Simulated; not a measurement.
# Fe3SbC3: from a guess to a relaxed structure, part 3 of 4

Aim: relax a trial structure of Fe3SbC3 and see where it ends.

DFT PBE, scalar-relativistic, plane waves, PAW. The steps go on from the part before.

## Step 4: Full relaxation

The end of the coarse run is made exact in the group found at a tolerance of 0.06 Å and reduced to its primitive cell.

The input, input.yaml:

```yaml
crystal:
  lattice:
    - [4.2694367566, 0.0, 0.0]
    - [0.0, 4.2694367566, 0.0]
    - [0.0, 0.0, 4.2727527564]
  atoms:
    - { symbol: Fe, position: [0.0, 0.5, 0.5], spin: -2.43 }
    - { symbol: Fe, position: [0.5, 0.0, 0.5], spin: -2.43 }
    - { symbol: Fe, position: [0.5, 0.5, 0.0], spin: 2.65 }
    - { symbol: Sb, position: [0.0, 0.0, 0.0] }
    - { symbol: C, position: [0.5, 0.0, 0.0] }
    - { symbol: C, position: [0.0, 0.0, 0.5] }
    - { symbol: C, position: [0.0, 0.5, 0.0] }
basis:
  ecutwfc: 420
kpoints:
  mp_grid: { grid: [10, 10, 10] }
hamiltonian:
  xc: pbe
scf:
  occupations: { method: gaussian, width: 0.1 }
output:
  forces: true
  stress: true
  eigenvalues: true
  populations: true
magnetization:
  spin_polarized: true
relax:
  adjacent_minimum: "off"
  f_tol: 0.01
  max_steps: 80
  cell: { stress_tol: 0.05 }
```

On the command line:

```bash
$ dft run input.yaml --threads 1 --pin off --max-ram 2560MiB --backend cpu --events-out ev --progress --plain --runs-dir out
```

Log:

```text
Warning: RAYON_NUM_THREADS=1 ignored (pool sized by the plan → 1); use --threads N
Engine: dft, aarch64-unknown-linux-gnu
Pseudopotentials: kind: paw
Pseudopotential: Fe, paw, valence charge 16, recommended cutoff 420 eV (normal), Fe.paw
Pseudopotential: Sb, paw, valence charge 15, recommended cutoff 420 eV (normal), Sb.paw
Pseudopotential: C, paw, valence charge 4, recommended cutoff 420 eV (normal), C.paw
Functional definition: PBE
  parameter kappa = 0.804
  parameter beta = 0.06672455060314922
  exchange = pbe_x(kappa = kappa, mu = beta*pi^2/3)
  correlation = pbe_c(beta = beta)
Crystal: 7 atoms, lattice volume = 77.884 Å³
Basis set: ecut = 420 eV, 1503 PW (Γ), exchange–correlation on 60×60×60 points (8 copies of the dense FFT grid, shifted against one another)
Bands: 50, of which v1, the nominal top of the filled ones, is band 38 counted from 1 (37 counted from 0)
Symmetry: 16 space group operations
Space group: P4/mmm (ITA 123), of the structure as read, at distance tolerance 4.3e-5 Å
Magnetic group: BNS 123.339 (UNI 999), of the structure as read, at distance tolerance 4.3e-5 Å
k-points: 126 of 1000
Non-local potential: Fe, projectors of the file, l = 0: 3, l = 1: 2, l = 2: 3, l = 3: 1
Non-local potential: Sb, projectors of the file, l = 0: 2, l = 1: 2, l = 2: 2, l = 3: 2
Non-local potential: C, projectors of the file, l = 0: 2, l = 1: 2, l = 2: 1
PAW form: soft (Blöchl's): semilocal exchange-correlation on the pseudo side does not see the compensation charge
PAW one-centre angular grid: Fe, 590 points (default); XC on 64 Gauss nodes
PAW one-centre angular grid: Sb, 590 points (default); XC on 64 Gauss nodes
PAW one-centre angular grid: C, 110 points (default); XC on 64 Gauss nodes
Initial density: superposition of atomic densities (chi_scale 0.1, normalization cell, long waves kept (reshape's long-wave potential 0.01 eV rms))
Starting moments: Σ|m| = 7.51 μB on 3 of 7 sites
Initial wavefunctions: pseudopotential atomic-orbital guess
Functional: x = pbe(κ = 0.804, μ = 0.2195149727645171), c = pbe(β = 0.06672455060314922)
SCF iter   1: F=—  HF=-20672.104632 eV  |F-HF|=—  |Δ(HF+E_count)|=         —  Δρ=6.07e-2 (↑6.07e-2 ↓5.70e-2)  dr2=9.80e0  dr2_m=6.20e-1  M=-2.302 μB ∫|m|=8.156 μB  β_m=0.30  ethr=3.10e-3  ⟨swp⟩=5.9  Hψ=42922  notcnv=0  defer=109
Mixer restart at iter 1: flushing history
preconditioner: auto → Kerker (q_TF=auto, 2.711 Å⁻¹)  [metal: Δε(μ)=0.001 eV  Ē_g=12.737 eV  σ=0.100 eV  W_gap=0.01  n_scr=26 (ndim 8)  ℏωp=30.0 eV  f_vac=0.000  D(μ)=6.37/eV (n_scr^D=80)]
spin=Collinear: Kerker preconditioning applied to the charge; magnetization (m = ρ↑ − ρ↓) channel mixes plain (no charge-response kernel on spin).
SCF iter   2: F=—  HF=-20670.355270 eV  |F-HF|=—  |Δ(HF+E_count)|=    1.75e0  Δρ=3.70e-2 (↑3.63e-2 ↓3.70e-2)  dr2=3.24e0  dr2_m=3.51e-1  M=-2.256 μB ∫|m|=8.168 μB  β_m=0.50  ethr=3.10e-3  ⟨swp⟩=2.1  Hψ=18878  notcnv=0  defer=1222
SCF iter   3: F=—  HF=-20670.509698 eV  |F-HF|=—  |Δ(HF+E_count)|=   1.54e-1  Δρ=1.02e-2 (↑1.02e-2 ↓9.68e-3)  dr2=3.04e-1  dr2_m=1.06e-2  M=-2.122 μB ∫|m|=8.100 μB  β_m=0.54  ethr=3.10e-3  ⟨swp⟩=2.3  Hψ=19523  notcnv=0  defer=1220
SCF iter   4: F=—  HF=-20670.669313 eV  |F-HF|=—  |Δ(HF+E_count)|=   1.60e-1  Δρ=8.97e-3 (↑8.97e-3 ↓7.45e-3)  dr2=2.80e-1  dr2_m=6.06e-3  M=-2.056 μB ∫|m|=8.031 μB  β_m=0.77  ethr=4.05e-4  ⟨swp⟩=2.1  Hψ=16282  notcnv=0  defer=1231
SCF iter   5: F=—  HF=-20670.688072 eV  |F-HF|=—  |Δ(HF+E_count)|=         —  Δρ=7.57e-3 (↑6.25e-3 ↓7.57e-3)  dr2=4.01e-2  dr2_m=1.70e-2  M=-1.967 μB ∫|m|=7.788 μB  β_m=0.77  ethr=3.73e-4  ⟨swp⟩=2.1  Hψ=19390  notcnv=0  defer=1225
Mixer restart at iter 5: flushing history
SCF iter   6: F=—  HF=-20670.709003 eV  |F-HF|=—  |Δ(HF+E_count)|=   2.09e-2  Δρ=2.38e-3 (↑1.96e-3 ↓2.38e-3)  dr2=8.58e-3  dr2_m=3.35e-4  M=-1.991 μB ∫|m|=7.827 μB  β_m=0.68  ethr=5.35e-5  ⟨swp⟩=2.0  Hψ=25060  notcnv=0  defer=1236
SCF iter   7: F=—  HF=-20670.702124 eV  |F-HF|=—  |Δ(HF+E_count)|=   6.88e-3  Δρ=2.01e-3 (↑2.01e-3 ↓1.74e-3)  dr2=7.70e-3  dr2_m=8.88e-5  M=-1.992 μB ∫|m|=7.826 μB  β_m=0.66  ethr=1.14e-5  ⟨swp⟩=2.0  Hψ=23647  notcnv=0  defer=1234
SCF iter   8: F=—  HF=-20670.703050 eV  |F-HF|=—  |Δ(HF+E_count)|=   9.26e-4  Δρ=9.92e-4 (↑9.92e-4 ↓7.90e-4)  dr2=1.99e-3  dr2_m=2.31e-5  M=-1.997 μB ∫|m|=7.836 μB  β_m=0.83  ethr=1.03e-5  ⟨swp⟩=2.0  Hψ=14767  notcnv=0  defer=1236
SCF iter   9: F=—  HF=-20670.703063 eV  |F-HF|=—  |Δ(HF+E_count)|=   1.29e-5  Δρ=2.51e-4 (↑1.91e-4 ↓2.51e-4)  dr2=1.20e-4  dr2_m=1.99e-6  M=-1.996 μB ∫|m|=7.841 μB  β_m=0.77  ethr=2.65e-6  ⟨swp⟩=2.0  Hψ=16032  notcnv=0  defer=1236
SCF iter  10: F=—  HF=-20670.703060 eV  |F-HF|=—  |Δ(HF+E_count)|=   2.38e-6  Δρ=9.48e-5 (↑7.53e-5 ↓9.48e-5)  dr2=1.44e-5  dr2_m=4.71e-7  M=-1.998 μB ∫|m|=7.841 μB  β_m=0.70  ethr=1.60e-7  ⟨swp⟩=2.0  Hψ=21882  notcnv=0  defer=1236
SCF iter  11: F=—  HF=-20670.703244 eV  |F-HF|=—  |Δ(HF+E_count)|=   1.83e-4  Δρ=3.04e-5 (↑2.74e-5 ↓3.04e-5)  dr2=1.71e-6  dr2_m=6.96e-8  M=-1.997 μB ∫|m|=7.841 μB  β_m=0.85  ethr=1.93e-8  ⟨swp⟩=2.0  Hψ=16567  notcnv=0  defer=1236
SCF iter  12: F=—  HF=-20670.703244 eV  |F-HF|=—  |Δ(HF+E_count)|=   4.19e-7  Δρ=2.39e-5 (↑1.43e-5 ↓2.39e-5)  dr2=1.01e-6  dr2_m=5.41e-8  M=-1.997 μB ∫|m|=7.841 μB  β_m=0.93  ethr=2.28e-9  ⟨swp⟩=2.4  Hψ=16807  notcnv=0  defer=1236
SCF iter  13: F=—  HF=-20670.703244 eV  |F-HF|=—  |Δ(HF+E_count)|=   4.15e-9  Δρ=2.94e-6 (↑2.94e-6 ↓2.92e-6)  dr2=3.01e-8  dr2_m=6.33e-10  M=-1.997 μB ∫|m|=7.841 μB  β_m=0.93  ethr=1.34e-9  ⟨swp⟩=2.2  Hψ=16347  notcnv=0  defer=1236
SCF iter  14: F=—  HF=-20670.703244 eV  |F-HF|=—  |Δ(HF+E_count)|=   5.92e-9  Δρ=2.54e-6 (↑1.35e-6 ↓2.54e-6)  dr2=5.85e-9  dr2_m=8.99e-10  M=-1.997 μB ∫|m|=7.841 μB  β_m=0.96  ethr=4.01e-11  ⟨swp⟩=2.0  Hψ=21126  notcnv=0  defer=1236
SCF iter  15: F=-20670.703244 eV  HF=-20670.703244 eV  |F-HF|=8.14e-8  |Δ(HF+E_count)|=   5.54e-9  Δρ=7.47e-6 (↑3.05e-6 ↓7.47e-6)  dr2=8.57e-8  dr2_m=6.11e-9  M=-1.997 μB ∫|m|=7.841 μB  ethr=7.80e-12  ⟨swp⟩=8.2  Hψ=45955  notcnv=0
SCF 1 converged in 15 iterations: F = -20670.703244 eV  dr2 = 8.57e-8
relax step   1: F+E_penalty+E_count = -20670.70324419 eV  Δ(F+E_penalty+E_count) = +0.000e0 eV  max|allowed force component| = 5.466e-29 eV/Å  Δτ_max = 0.0000 Å  P = +0.098 GPa  Ω = 77.884 Å³  (15 SCF iters, dr2 threshold 1.00e-7 eV, accepted)
Crystal: 7 atoms, lattice volume = 77.915 Å³
Initial density: handed on by an earlier stage of this run
Starting moments: Σ|m| = 7.51 μB on 3 of 7 sites; this step starts from the density that it was given
Initial wavefunctions: those handed on with the density
iter 1 solved again at ethr=1.15e-8 eV; its pass at ethr=3.10e-3 eV (dr2=8.62e-6 eV) is discarded
SCF iter   1: F=—  HF=-20670.703206 eV  |F-HF|=—  |Δ(HF+E_count)|=         —  Δρ=8.46e-5 (↑6.20e-5 ↓8.46e-5)  dr2=9.20e-6  dr2_m=1.85e-6  M=-1.998 μB ∫|m|=7.843 μB  β_m=0.65  ethr=1.15e-8  ⟨swp⟩=2.0  Hψ=51130  notcnv=0
preconditioner: auto → Kerker (q_TF=auto, 2.321 Å⁻¹)  [metal: Δε(μ)=0.002 eV  Ē_g=13.111 eV  σ=0.100 eV  W_gap=0.01  n_scr=18 (ndim 8)  ℏωp=30.0 eV  f_vac=0.000  D(μ)=5.48/eV (n_scr^D=56)]
spin=Collinear: Kerker preconditioning applied to the charge; magnetization (m = ρ↑ − ρ↓) channel mixes plain (no charge-response kernel on spin).
SCF iter   2: F=—  HF=-20670.703204 eV  |F-HF|=—  |Δ(HF+E_count)|=   2.29e-6  Δρ=3.23e-5 (↑3.23e-5 ↓2.42e-5)  dr2=1.23e-6  dr2_m=1.27e-7  M=-1.998 μB ∫|m|=7.843 μB  β_m=0.45  ethr=1.15e-8  ⟨swp⟩=2.0  Hψ=17518  notcnv=0
SCF iter   3: F=—  HF=-20670.703205 eV  |F-HF|=—  |Δ(HF+E_count)|=   6.55e-7  Δρ=2.41e-5 (↑2.36e-5 ↓2.41e-5)  dr2=1.72e-7  dr2_m=3.70e-7  M=-1.998 μB ∫|m|=7.843 μB  β_m=0.72  ethr=1.64e-9  ⟨swp⟩=2.0  Hψ=21386  notcnv=0
SCF iter   4: F=—  HF=-20670.703205 eV  |F-HF|=—  |Δ(HF+E_count)|=   6.22e-7  Δρ=1.80e-5 (↑1.80e-5 ↓1.36e-5)  dr2=1.59e-7  dr2_m=1.56e-7  M=-1.998 μB ∫|m|=7.844 μB  β_m=0.86  ethr=2.30e-10  ⟨swp⟩=2.0  Hψ=17446  notcnv=0
SCF iter   5: F=—  HF=-20670.703206 eV  |F-HF|=—  |Δ(HF+E_count)|=   3.82e-7  Δρ=1.44e-5 (↑8.61e-6 ↓1.44e-5)  dr2=8.65e-8  dr2_m=7.92e-8  M=-1.998 μB ∫|m|=7.844 μB  β_m=0.93  ethr=2.12e-10  ⟨swp⟩=2.0  Hψ=21288  notcnv=0
SCF iter   6: F=—  HF=-20670.703206 eV  |F-HF|=—  |Δ(HF+E_count)|=   7.18e-8  Δρ=1.06e-5 (↑1.06e-5 ↓2.83e-6)  dr2=5.81e-8  dr2_m=1.68e-8  M=-1.998 μB ∫|m|=7.845 μB  β_m=0.77  ethr=1.15e-10  ⟨swp⟩=2.2  Hψ=22027  notcnv=0
SCF iter   7: F=—  HF=-20670.703206 eV  |F-HF|=—  |Δ(HF+E_count)|=   3.33e-8  Δρ=3.06e-6 (↑3.06e-6 ↓2.17e-6)  dr2=1.59e-8  dr2_m=2.90e-10  M=-1.998 μB ∫|m|=7.845 μB  β_m=0.88  ethr=7.75e-11  ⟨swp⟩=2.0  Hψ=21921  notcnv=0
SCF iter   8: F=—  HF=-20670.703206 eV  |F-HF|=—  |Δ(HF+E_count)|=   1.68e-8  Δρ=1.18e-6 (↑1.18e-6 ↓4.96e-7)  dr2=1.09e-9  dr2_m=3.61e-10  M=-1.998 μB ∫|m|=7.845 μB  β_m=0.94  ethr=2.11e-11  ⟨swp⟩=2.0  Hψ=20136  notcnv=0
SCF iter   9: F=-20670.703206 eV  HF=-20670.703206 eV  |F-HF|=5.06e-9  |Δ(HF+E_count)|=   1.22e-9  Δρ=1.73e-6 (↑8.97e-7 ↓1.73e-6)  dr2=5.40e-9  dr2_m=5.73e-10  M=-1.998 μB ∫|m|=7.845 μB  ethr=1.46e-12  ⟨swp⟩=1.0  Hψ=35731  notcnv=0
SCF 2 converged in 9 iterations: F = -20670.703206 eV  dr2 = 5.40e-9
relax step   2: F+E_penalty+E_count = -20670.70320564 eV  Δ(F+E_penalty+E_count) = +3.855e-5 eV  max|allowed force component| = 2.813e-28 eV/Å  Δτ_max = 0.0000 Å  P = +0.032 GPa  Ω = 77.915 Å³  energy of the carried Pulay correction = -5.130e-5 eV  (9 SCF iters, dr2 threshold 3.20e-8 eV, accepted)
Initial wavefunctions: pseudopotential atomic-orbital guess (no wavefunctions were taken with the density)
iter 1 solved again at ethr=1.92e-8 eV; its pass at ethr=3.10e-3 eV (dr2=1.44e-5 eV) is discarded
SCF iter   1: F=—  HF=-20670.703249 eV  |F-HF|=—  |Δ(HF+E_count)|=         —  Δρ=8.59e-7 (↑8.59e-7 ↓7.65e-7)  dr2=1.01e-9  dr2_m=6.84e-11  M=-1.998 μB ∫|m|=7.845 μB  β_m=0.65  ethr=1.92e-8  ⟨swp⟩=4.0  Hψ=83075  notcnv=0
spin=Collinear: Kerker preconditioning applied to the charge; magnetization (m = ρ↑ − ρ↓) channel mixes plain (no charge-response kernel on spin).
SCF iter   2: F=—  HF=-20670.703249 eV  |F-HF|=—  |Δ(HF+E_count)|=   3.55e-7  Δρ=4.32e-7 (↑3.80e-7 ↓4.32e-7)  dr2=1.83e-10  dr2_m=3.62e-11  M=-1.998 μB ∫|m|=7.845 μB  β_m=0.52  ethr=1.35e-12  ⟨swp⟩=3.0  Hψ=28513  notcnv=0
SCF iter   3: F=—  HF=-20670.703249 eV  |F-HF|=—  |Δ(HF+E_count)|=  5.06e-10  Δρ=3.04e-7 (↑3.04e-7 ↓2.74e-7)  dr2=8.86e-11  dr2_m=2.77e-11  M=-1.998 μB ∫|m|=7.845 μB  β_m=0.76  ethr=1.00e-12  ⟨swp⟩=1.0  Hψ=12600  notcnv=0
SCF iter   4: F=—  HF=-20670.703249 eV  |F-HF|=—  |Δ(HF+E_count)|=  2.55e-10  Δρ=1.19e-7 (↑8.37e-8 ↓1.19e-7)  dr2=2.61e-11  dr2_m=1.09e-12  M=-1.998 μB ∫|m|=7.845 μB  β_m=0.71  ethr=1.00e-12  ⟨swp⟩=1.8  Hψ=13803  notcnv=0
SCF iter   5: F=-20670.703249 eV  HF=-20670.703249 eV  |F-HF|=5.82e-11  |Δ(HF+E_count)|=  3.64e-12  Δρ=1.61e-7 (↑1.61e-7 ↓1.32e-7)  dr2=5.68e-11  dr2_m=2.65e-12  M=-1.998 μB ∫|m|=7.845 μB  ethr=1.00e-12  ⟨swp⟩=3.6  Hψ=40319  notcnv=0
SCF 3 converged in 5 iterations: F = -20670.703249 eV  dr2 = 5.68e-11
relax step   3: F+E_penalty+E_count = -20670.70324898 eV  Δ(F+E_penalty+E_count) = -4.334e-5 eV  max|allowed force component| = 2.975e-28 eV/Å  Δτ_max = 0.0000 Å  P = +0.033 GPa  Ω = 77.915 Å³  stress off target by 4.25e-2 GPa  SCF on the basis re-selected at this cell (its energy is not comparable with the rows above)  (5 SCF iters)
basis re-selected at this cell: Δ(F+E_penalty+E_count) = -4.334e-5 eV, ΔP = +0.001 GPa vs the last step (what re-selecting the basis moved, of the pressure what is left beyond the Pulay correction that the steps carried, after the strain that the cell walked since its last selection, with what the two solves' SCF thresholds leave and, on support functions, any second-order correction that the steps lacked; it is no measure of the basis error at this ecutwfc). This SCF's stress stands 4.25e-2 GPa from its target on what of the cell is left free (relax.cell.stress_tol is 5.00e-2 GPa) and its largest allowed force component is 2.98e-28 eV/Å (relax.f_tol is 1.00e-2 eV/Å): within both
SCF converged after 5 iterations
Magnetization: -1.9982 μB (36.5009 up, 38.4991 down)
Absolute magnetization: 7.8502 μB (∫|ρ↑−ρ↓|, with the PAW one-centre terms)
Spin contamination: 2.5886 ħ² per cell (⟨S²⟩ above its minimum at these occupations)
Per-site moments (μB) at R_I (Å): [(-2.203875666707646, 0.8806771614667813), (-2.2038756667076465, 0.8806771614667813), (2.4197635919688776, 0.8806771614667813), (-0.006930207713587762, 0.8806771614667813), (-0.011303589275576604, 0.8806771614667813), (0.0703317621339448, 0.8806771614667813), (-0.011303589275577048, 0.8806771614667813)]
Free energy (F): -20670.703249 eV
Harris-Foulkes:  -20670.703249 eV  (|F-HF|=5.82e-11)
Internal energy: -20670.675855 eV  (E = F + TS)
E sigma→0 (E₀):  -20670.689552 eV
Entropy (-TS):   -0.027394 eV (-3.913 meV/atom)
Fermi energy:    15.142812 eV
--- Per-component energies (eV) ---
  E_band       = -828.925979
  E_kinetic    = 1513.988283
  E_local      = -8669.688022  (includes V_loc(G=0)·N_el)
  E_nonlocal   = 1112.430259
  E_hartree    = 3679.624970
  E_xc         = -632.748883
  E_vxc        = -725.997950  (∫ρ·V_xc dr)
  E_paw        = -8977.242727  (= ΣΔE_a)
  E_vpaw       = -1418.911663  (= ΣTr[D̂ρ^β])
  E_aug_tail   = 0.002950  (compensation charges beyond the density's cutoff)
  E_ewald      = -8697.042684
  E_smearing   = -0.027394  (= −TS)
  E_closure    = 0.000000  (closes the sum)
  Σ components = -20670.703249   (vs F -20670.703249, Δ=0.00e0)
--- Forces (eV/Å), atoms counted from 1 ---
  atom   1  Fe     0.00000000     0.00000000     0.00000000
  atom   2  Fe    -0.00000000    -0.00000000    -0.00000000
  atom   3  Fe     0.00000000    -0.00000000    -0.00000000
  atom   4  Sb     0.00000000     0.00000000     0.00000000
  atom   5  C     -0.00000000    -0.00000000    -0.00000000
  atom   6  C      0.00000000     0.00000000     0.00000000
  atom   7  C      0.00000000     0.00000000     0.00000000
  max |Σ_I F_I| component: 6.56e-28 eV/Å
--- Stress (GPa, compression-positive) ---
        0.028572       0.000000      -0.000000
        0.000000       0.028572      -0.000000
       -0.000000      -0.000000       0.042456
  P = ⅓ Tr σ = 0.0332 GPa (0.332 kbar)
--- Band table (eV; the first three rows and the last of 252) ---
  k-point 0 ↑: bands = ["-73.7279", "-70.7939", "-70.7894", "-39.8347", "-39.8347", "-39.6355", "-37.0236", "-37.0236", "-36.9817", "-36.9759", "-36.6868", "-36.6868", "-14.4983", "-14.4944", "-14.3885", "-14.3885", "-14.3822", "-0.7137", "4.8985", "4.9020", "8.1000", "8.1119", "8.1119", "11.3590", "11.9518", "12.1138", "12.1138", "12.9170", "13.5520", "13.6649", "13.6915", "13.6915", "13.9657", "14.0379", "14.0379", "14.0441", "14.3560", "14.5114", "14.5114", "15.2880", "15.5429", "15.5429", "16.1218", "16.2538", "16.3844", "19.9611", "23.0794", "23.4295", "23.7244", "23.8945"]
  k-point 1 ↑: bands = ["-73.7279", "-70.7939", "-70.7894", "-39.8347", "-39.8347", "-39.6355", "-37.0237", "-37.0237", "-36.9817", "-36.9759", "-36.6868", "-36.6868", "-14.4982", "-14.4935", "-14.3888", "-14.3888", "-14.3822", "-0.6522", "4.6533", "4.9349", "8.1318", "8.1318", "8.1973", "11.4961", "11.9614", "12.0873", "12.0873", "12.8249", "13.1734", "13.5750", "13.5750", "13.7644", "13.8795", "13.8795", "13.9069", "14.0332", "14.4024", "14.7096", "14.7096", "15.3109", "15.6784", "15.6784", "16.1219", "16.4377", "16.5866", "20.0948", "22.4858", "23.6503", "23.6503", "23.9447"]
  k-point 2 ↑: bands = ["-73.7279", "-70.7939", "-70.7894", "-39.8347", "-39.8347", "-39.6355", "-37.0236", "-37.0236", "-36.9819", "-36.9759", "-36.6868", "-36.6868", "-14.4979", "-14.4912", "-14.3894", "-14.3894", "-14.3821", "-0.4742", "4.0545", "5.0343", "8.1852", "8.1852", "8.4518", "11.7334", "11.9868", "12.0098", "12.0098", "12.3818", "12.5398", "13.3568", "13.3568", "13.6307", "13.6307", "13.8026", "13.8885", "14.0041", "14.8627", "15.0304", "15.0304", "15.3333", "15.9883", "15.9883", "16.1223", "16.8101", "16.9451", "20.4362", "21.8389", "23.2721", "23.2721", "24.3956"]
  k-point 125 ↓: bands = ["-73.4358", "-73.4358", "-70.8249", "-39.6970", "-39.6970", "-39.5134", "-39.4779", "-39.2626", "-39.2315", "-36.9993", "-36.9993", "-36.7949", "-14.4978", "-14.4830", "-14.3961", "-14.3961", "-14.3960", "2.5258", "3.5034", "3.5034", "3.5131", "8.9258", "8.9539", "8.9539", "10.6761", "10.6761", "11.3095", "12.2281", "12.6099", "12.6737", "12.6737", "13.1512", "13.6323", "14.0727", "14.0727", "14.2301", "14.2937", "15.6712", "15.8320", "16.0082", "16.0082", "16.5021", "19.4262", "19.4262", "19.8627", "19.8627", "19.8818", "20.1845", "24.4281", "25.0572"]
--- Relaxed structure (2 steps of the walk, 2 accepted, 1 SCFs on fresh bases) ---
  F+E_penalty+E_count = -20670.70324898 eV   max|allowed force component| = 2.975e-28 eV/Å   (the final SCF, on the basis selected at the relaxed cell)
  cell:  # Å, volume = 77.9148 Å³
    - [4.269949873778335, 0.0, 0.0]
    - [0.0, 4.269949873778335, 0.0]
    - [0.0, 0.0, 4.273406523970694]
  atoms:
    - { symbol: Fe, position: [-1.1642429926266597e-37, 0.49999999999999994, 0.5] }
    - { symbol: Fe, position: [0.49999999999999994, 9.439808048324267e-39, 0.5] }
    - { symbol: Fe, position: [0.49999999999999994, 0.49999999999999994, 0.0] }
    - { symbol: Sb, position: [-1.1642429926266597e-37, -3.461262951052231e-38, 0.0] }
    - { symbol: C, position: [0.49999999999999994, -1.5733013413873785e-39, 0.0] }
    - { symbol: C, position: [5.978545097272035e-38, 9.439808048324267e-39, 0.5] }
    - { symbol: C, position: [8.181166975214365e-38, 0.49999999999999994, 0.0] }
--- Löwdin populations: 7 sites ---
  site symbol       q [e]    m [muB]
     0     Fe     15.2924    -2.3362
     1     Fe     15.2924    -2.3362
     2     Fe     15.2317     2.5861
     3     Sb     13.3284    -0.0125
     4      C      5.0882    -0.0129
     5      C      5.0442     0.0869
     6      C      5.0882    -0.0129
  spilling = 0.008461 (of n_electrons = 75.000000)
```

Run time: 4.8 min. Hardware: 1 thread of Arm Neoverse V1, shared host; peak memory 0.91 GiB.

Step by step:

| step | E - E(step 1) (eV/cell) | largest force component (eV/Å) | pressure (GPa) | volume (Å³) |
| --- | --- | --- | --- | --- |
| 1 | 0.0000 | 0.0000 | 0.10 | 77.88 |
| 2 | 0.0000 | 0.0000 | 0.03 | 77.91 |
| 3 | 0.0000 | 0.0000 | 0.03 | 77.91 |

Step 1 is the start. Step 3 repeats the geometry before it on a plane-wave basis chosen anew for that cell, so its energy need not be comparable with the rows above.

|  | before | after | change |
| --- | --- | --- | --- |
| a (Å) | 4.269 | 4.270 | 0.0 % |
| b (Å) | 4.269 | 4.270 | 0.0 % |
| c (Å) | 4.273 | 4.273 | 0.0 % |
| volume (Å³/atom) | 11.13 | 11.13 | 0.0 % |
| shortest distance (Å) | 2.135 | 2.135 | 0.0 % |
| space group (0.01 Å) | Pm-3m | Pm-3m | same |

By site:

| atom | moment in the atom's sphere (μB) | Löwdin electrons |
| --- | --- | --- |
| Fe1 | -2.20 | 15.29 |
| Fe2 | -2.20 | 15.29 |
| Fe3 | 2.42 | 15.23 |
| Sb4 | -0.01 | 13.33 |
| C5 | -0.01 | 5.09 |
| C6 | 0.07 | 5.04 |
| C7 | -0.01 | 5.09 |

The Löwdin counts miss 0.63 of the 75 electrons, which the atomic orbitals do not span, so they are no charges.

(Part 3 of 4 ends here.)
